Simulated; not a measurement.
# Mg: response to strain

Aim: deform Mg (equal xy, yz and zx engineering shear strains of +3 %) and compute stress, forces and field gradients with LAPW, PAW and all-electron datasets made for the crystal.

Program: an electronic-structure code. Level of theory: DFT PBE, scalar-relativistic. These are calculated values, not measurements.

**1. The system as given**

Symmetry: P6_3/mmc, No. 194, hexagonal system. The conventional cell has a = 3.209 Å, b = 3.209 Å, c = 5.210 Å, α = 90.00°, β = 90.00°, γ = 120.00°. Mg (site symmetry -6m2) is surrounded by 12 Mg at 3.20 to 3.21 Å.

Coordinates:

```xyz
2
Lattice="3.2093 0.0000 0.0000 -1.6046 2.7793 0.0000 0.0000 0.0000 5.2103" Properties=species:S:1:pos:R:3 pbc="T T T"
Mg    0.0000    1.8529    1.3026
Mg    1.6046    0.9264    3.9077
```

Atoms are numbered in the order of the input: Mg1, Mg2.

**2. After the deformation**

Space group P6_3/mmc before, P-1 after.

**3. LAPW, all electrons**

Input file input.yaml:

```yaml
crystal:
  lattice:
    - [3.2092715325, 0.048139073, 0.048139073]
    - [-1.5629461061, 2.7552411383, 0.0176201236]
    - [0.07815495, 0.07815495, 5.21033]
  atoms:
    - { symbol: Mg, position: [0.3333333333, 0.6666666667, 0.25] }
    - { symbol: Mg, position: [0.6666666667, 0.3333333333, 0.75] }
kpoints:
  mp_grid: { grid: [12, 12, 7] }
  band_path:
    path:
      - [0.0, 0.0, 0.0]
      - [0.0, -0.5, 0.0]
      - [0.0, 0.0, 0.5]
      - [0.0, 0.0, 0.0]
      - [-0.5, 0.0, 0.0]
      - [-0.5, 0.5, -0.5]
      - [0.0, 0.0, 0.0]
      - [-0.5, 0.0, -0.5]
      - [-0.5, 0.5, 0.0]
    npoints: 5
scf:
  occupations: { method: fermi_dirac, width: 0.08 }
hamiltonian:
  xc: pbe
  pseudopotentials: { kind: all_electron, lapw: { basis_error: 0.0005 } }
output:
  forces: true
  stress: true
  eigenvalues: true
```

Started as:

```console
$ dft run input.yaml --threads 1 --pin off --max-ram 3072MiB --backend cpu --events-out ev --progress --plain --runs-dir out
```

The log of the run, cut to the lines that bear on the results:

```text
LAPW: plane waves up to 5.652 Å⁻¹, error target 5.0e-4 eV per atom; small_component_spin mean_spin; Mg in spheres of 1.574 Å, 10 of its electrons in bands, Dirac shells []
[...]
Pseudopotentials: kind: all_electron
Pseudopotential: Mg, LAPW, valence charge 10, Koelling and Harmon's equation, gaussian nucleus
Functional definition: PBE
[...]
Crystal: 2 atoms, lattice volume = 46.443 Å³
Basis set: ecut = 121.69411722703117 eV, 137 PW (Γ), exchange–correlation at level 2
Bands: 14, of which v1, the nominal top of the filled ones, is band 10 counted from 1 (9 counted from 0)
Symmetry: 2 space group operations
Space group: P-1 (ITA 2), of the structure as read, at distance tolerance 3.6e-5 Å
k-points: 506 of 1008
[...]
SCF iter   1: F=—  HF=-10902.789357 eV  |F-HF|=—  |Δ(HF+E_count)|=         —  Δρ=7.98e-3  dr2=2.51e-2  ethr=1.25e-4  ⟨swp⟩=3.1  Hψ=53460  notcnv=0
[...]
SCF iter   7: F=-10902.775946 eV  HF=-10902.775946 eV  |F-HF|=1.97e-8  |Δ(HF+E_count)|=   3.66e-8  Δρ=3.22e-6  dr2=2.53e-8  ethr=8.07e-10  ⟨swp⟩=2.0  Hψ=19648  notcnv=0
[...]
NSCF: frozen V_eff on 41 k-points
SCF converged after 7 iterations
Free energy (F): -10902.775946 eV
[...]
E sigma→0 (E₀):  -10902.767298 eV
Entropy (-TS):   -0.017297 eV (-8.648 meV/atom)
Fermi energy:    5.273790 eV
[...]
--- Forces (eV/Å), atoms counted from 1 ---
  atom   1  Mg    -0.01508408     0.00074232     0.00452551
  atom   2  Mg     0.01508408    -0.00074232    -0.00452551
[...]
--- Stress (GPa, compression-positive) ---
       -0.242009      -0.554060      -0.610851
       -0.554060      -0.149667      -0.563057
       -0.610851      -0.563057      -0.754904
  P = ⅓ Tr σ = -0.3822 GPa (-3.822 kbar)
--- Band table (eV; the first three rows and the last of 506) ---
  k-point 0: bands = ["-70.7174", "-70.7145", "-37.4896", "-37.4625", "-37.4605", "-37.4592", "-37.4570", "-37.4558", "-1.5791", "3.6468", "4.0664", "15.8472", "15.9603", "16.4923"]
[...]
```

It took 28 s on 1 thread of Arm Neoverse V2, shared host; peak memory 0.52 GiB.

Read from it: pressure -0.38 GPa; no gap; largest force 0.016 eV/Å.

**4. PAW on the default files**

Input file input.yaml:

```yaml
crystal:
  lattice:
    - [3.2092715325, 0.048139073, 0.048139073]
    - [-1.5629461061, 2.7552411383, 0.0176201236]
    - [0.07815495, 0.07815495, 5.21033]
  atoms:
    - { symbol: Mg, position: [0.3333333333, 0.6666666667, 0.25] }
    - { symbol: Mg, position: [0.6666666667, 0.3333333333, 0.75] }
kpoints:
  mp_grid: { grid: [12, 12, 7] }
scf:
  occupations: { method: fermi_dirac, width: 0.08 }
hamiltonian:
  xc: pbe
  pseudopotentials: { kind: paw }
output:
  forces: true
  stress: true
  eigenvalues: true
  efg: { contact_densities: true }
```

Started as:

```console
$ dft run input.yaml --threads 1 --pin off --max-ram 3072MiB --backend cpu --events-out ev --progress --plain --runs-dir out
```

The log of the run, cut to the lines that bear on the results:

```text
[...]
Pseudopotentials: kind: paw
Pseudopotential: Mg, paw, valence charge 10, recommended cutoff 420 eV (normal)
Functional definition: PBE
[...]
Crystal: 2 atoms, lattice volume = 46.443 Å³
Basis set: ecut = 420 eV, 911 PW (Γ), exchange–correlation on 48×48×72 points (8 copies of the dense FFT grid, shifted against one another)
Bands: 14, of which v1, the nominal top of the filled ones, is band 10 counted from 1 (9 counted from 0)
Symmetry: 2 space group operations
Space group: P-1 (ITA 2), of the structure as read, at distance tolerance 3.6e-5 Å
k-points: 506 of 1008
[...]
SCF iter   1: F=—  HF=-3847.606697 eV  |F-HF|=—  |Δ(HF+E_count)|=         —  Δρ=8.89e-4  dr2=4.31e-4  ethr=1.77e-3  ⟨swp⟩=5.0  Hψ=35821  notcnv=0
[...]
--- Forces (eV/Å), atoms counted from 1 ---
  atom   1  Mg    -0.01512836     0.00074166     0.00463446
  atom   2  Mg     0.01512836    -0.00074166    -0.00463446
[...]
--- Stress (GPa, compression-positive) ---
       -0.221336      -0.555028      -0.611437
       -0.555028      -0.128925      -0.563670
       -0.611437      -0.563670      -0.734961
  P = ⅓ Tr σ = -0.3617 GPa (-3.617 kbar)
--- PAW observables at the nuclei: V_zz in 10²¹ V/m², potentials from the cell's mean, atoms counted from 1 ---
  atom   1  Mg V_zz =    +0.161668   η = 0.4863   by run symmetry: allowed
            electrostatic potential = -1098.511782 V   contact ρ = 7800.766065 e/Å³
  atom   2  Mg V_zz =    +0.161668   η = 0.4863   by run symmetry: allowed
            electrostatic potential = -1098.511782 V   contact ρ = 7800.766065 e/Å³
--- Band table (eV; the first three rows and the last of 506) ---
  k-point 0: bands = ["-70.4598", "-70.4570", "-37.2299", "-37.2028", "-37.2008", "-37.1995", "-37.1973", "-37.1961", "-1.3249", "3.9014", "4.3217", "16.0938", "16.2118", "16.7386"]
[...]
```

Run time: 11 s. Hardware: 1 thread of Arm Neoverse V2, shared host; peak memory 0.51 GiB.

Read from it: pressure -0.36 GPa; no gap; largest force 0.016 eV/Å; Vzz Mg1 0.16 (η = 0.49) (10²¹ V/m²).

**5. All-electron PAW on datasets made for the crystal**

input.yaml: that of step 4 with these lines changed.

```diff
@@ -14,3 +14,3 @@
   xc: pbe
-  pseudopotentials: { kind: paw }
+  pseudopotentials: { kind: all_electron, datasets: crystal }
 output:
```

Started as:

```console
$ dft run input.yaml --threads 1 --pin off --max-ram 3072MiB --backend cpu --events-out ev --progress --plain --runs-dir out
```

The log of the run, cut to the lines that bear on the results:

```text
[...]
band count auto-derived: 7 (N_el = 4.0; filled up to band 2; 6 by the electrons, moments and atoms)
[...]
Pseudopotentials: kind: all_electron
Pseudopotential: Mg, paw, valence charge 2, recommended cutoff 100 eV (normal), Koelling and Harmon's equation, gaussian nucleus
Functional definition: PBE
[...]
Crystal: 2 atoms, lattice volume = 46.443 Å³
Basis set: ecut = 100 eV, 103 PW (Γ), exchange–correlation on 24×24×36 points (8 copies of the dense FFT grid, shifted against one another)
Bands: 7, of which v1, the nominal top of the filled ones, is band 2 counted from 1 (1 counted from 0)
Symmetry: 2 space group operations
Space group: P-1 (ITA 2), of the structure as read, at distance tolerance 3.6e-5 Å
k-points: 506 of 1008
[...]
SCF iter   1: F=—  HF=-10902.795416 eV  |F-HF|=—  |Δ(HF+E_count)|=         —  Δρ=1.39e-2  dr2=1.11e-1  ethr=2.70e-3  ⟨swp⟩=3.4  Hψ=23380  notcnv=0
[...]
  The terms above E_closure are by the made datasets' own strengths, without shells solved beside the bands.
--- Forces (eV/Å), atoms counted from 1 ---
  atom   1  Mg    -0.01507007     0.00073558     0.00465381
  atom   2  Mg     0.01507007    -0.00073558    -0.00465381
[...]
--- Stress (GPa, compression-positive) ---
       -0.244035      -0.554057      -0.610937
       -0.554057      -0.151685      -0.563141
       -0.610937      -0.563141      -0.756602
  P = ⅓ Tr σ = -0.3841 GPa (-3.841 kbar)
--- PAW observables at the nuclei: V_zz in 10²¹ V/m², potentials from the cell's mean, atoms counted from 1 ---
  atom   1  Mg V_zz =    +0.168489   η = 0.4854   by run symmetry: allowed
            electrostatic potential = -1098.483675 V   contact ρ = 7805.143493 e/Å³
  atom   2  Mg V_zz =    +0.168489   η = 0.4854   by run symmetry: allowed
            electrostatic potential = -1098.483675 V   contact ρ = 7805.143493 e/Å³
--- Band table (eV; the first three rows and the last of 506) ---
  k-point 0: bands = ["-1.5791", "3.6468", "4.0664", "15.8473", "15.9603"]
[...]
```

Wall time 8.3 s (1 thread of Arm Neoverse V2, shared host); peak memory 0.34 GiB.

Result: pressure -0.38 GPa; no gap; largest force 0.016 eV/Å; Vzz Mg1 0.17 (η = 0.49) (10²¹ V/m²).

**6. Side by side**

Stress (GPa, compression positive):

```tsv
method	xx	yy	zz	yz	xz	xy
LAPW	-0.24	-0.15	-0.75	-0.56	-0.61	-0.55
PAW	-0.22	-0.13	-0.73	-0.56	-0.61	-0.56
crystal datasets	-0.24	-0.15	-0.76	-0.56	-0.61	-0.55
```

Forces (eV/Å):

```tsv
atom	LAPW x	LAPW y	LAPW z	PAW x	PAW y	PAW z	crystal datasets x	crystal datasets y	crystal datasets z
Mg1	-0.015	0.001	0.005	-0.015	0.001	0.005	-0.015	0.001	0.005
Mg2	0.015	-0.001	-0.005	0.015	-0.001	-0.005	0.015	-0.001	-0.005
```

| method | pressure (GPa) | largest force (eV/Å) | Vzz Mg1 (10²¹ V/m²) | SCF cycles, all passes |
| --- | --- | --- | --- | --- |
| LAPW | -0.38 | 0.016 | – | 7 |
| PAW | -0.36 | 0.016 | 0.16 | 6 |
| crystal datasets | -0.38 | 0.016 | 0.17 | 6 |

**7. Summary of results**

```
                                 quantity                                              value
                                 pressure  LAPW -0.38, PAW -0.36, crystal datasets -0.38 GPa
largest shear or deviatoric stress (LAPW)                                           0.61 GPa
```

The largest part of the stress beyond the pressure is 0.61 GPa in size, in the xz component; the atoms are carried along and not relaxed. No run of the undeformed cell stands beside it, so the pressure holds what the given cell had before the change. PAW: stress within 0.02 GPa of LAPW. Crystal datasets: stress within 0.01 GPa of LAPW.
